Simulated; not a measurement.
Program: an electronic-structure code.

Input:

```yaml
accuracy: low
crystal:
  lattice:
    - [0.0, 4.353993, 4.353993]
    - [4.353993, 0.0, 4.353993]
    - [4.353993, 4.353993, 0.0]
  atoms:
    - { symbol: Si, position: [0.14638497, 0.13019479, 0.11415424] }
    - { symbol: C, position: [0.03616464, -0.01556811, -0.01759357] }
    - { symbol: Si, position: [0.10505522, 0.14450926, 0.60838474] }
    - { symbol: C, position: [0.01418299, 0.01252188, 0.48490996] }
    - { symbol: Si, position: [0.116194, 0.58348369, 0.15800852] }
    - { symbol: C, position: [0.00438141, 0.48149506, 0.03551854] }
    - { symbol: Si, position: [0.14788321, 0.60673676, 0.62665666] }
    - { symbol: C, position: [-0.02013672, 0.49267958, 0.55732508] }
    - { symbol: Si, position: [0.61626554, 0.1403151, 0.12053819] }
    - { symbol: C, position: [0.52660243, -0.00254493, -0.00941843] }
    - { symbol: Si, position: [0.62947145, 0.14270937, 0.62433183] }
    - { symbol: C, position: [0.47675615, 0.04360254, 0.49396073] }
    - { symbol: Si, position: [0.64748847, 0.62303394, 0.1074838] }
    - { symbol: C, position: [0.48812841, 0.49788227, 0.00887071] }
    - { symbol: Si, position: [0.60353201, 0.63383135, 0.63509104] }
    - { symbol: C, position: [0.50736902, 0.52335814, 0.46858306] }
    - { symbol: Ni, position: [0.8666816, 0.86689353, 0.36845822], spin: 0.8 }
magnetization:
  spin_polarized: true
basis:
  ecutwfc: 420.0
kpoints:
  mp_grid: { grid: [2, 2, 2] }
hamiltonian:
  xc: pbe
  pseudopotentials: { kind: paw, paw: { folder: soft_1 } }
scf:
  occupations: { method: fermi_dirac, width: 0.05 }
  lower_state_search: "off"
  max_iter: 79
md:
  timestep: 1
  n_steps: 25
  ensemble: nvt_langevin
  initial_velocities: maxwell_boltzmann
  seed: 938709
```

Run as:

```bash
$ dft run input.yaml --threads 1 --pin off --max-ram 3072MiB --backend cpu --events-out ev --progress --plain --runs-dir out
```

Q: What happens when this is run?

A: The input was rejected before any iteration.

```
Error: invalid value for `md.temperature`: is required — the nvt_* ensembles, npt_langevin and the maxwell_boltzmann velocity draw need a target temperature in K
```

The PBE dynamics run behind this (17 atoms in its input) lasted 0.01 s of wall time on one thread of Arm Neoverse V2. The host was shared with other jobs. The program was a development build.
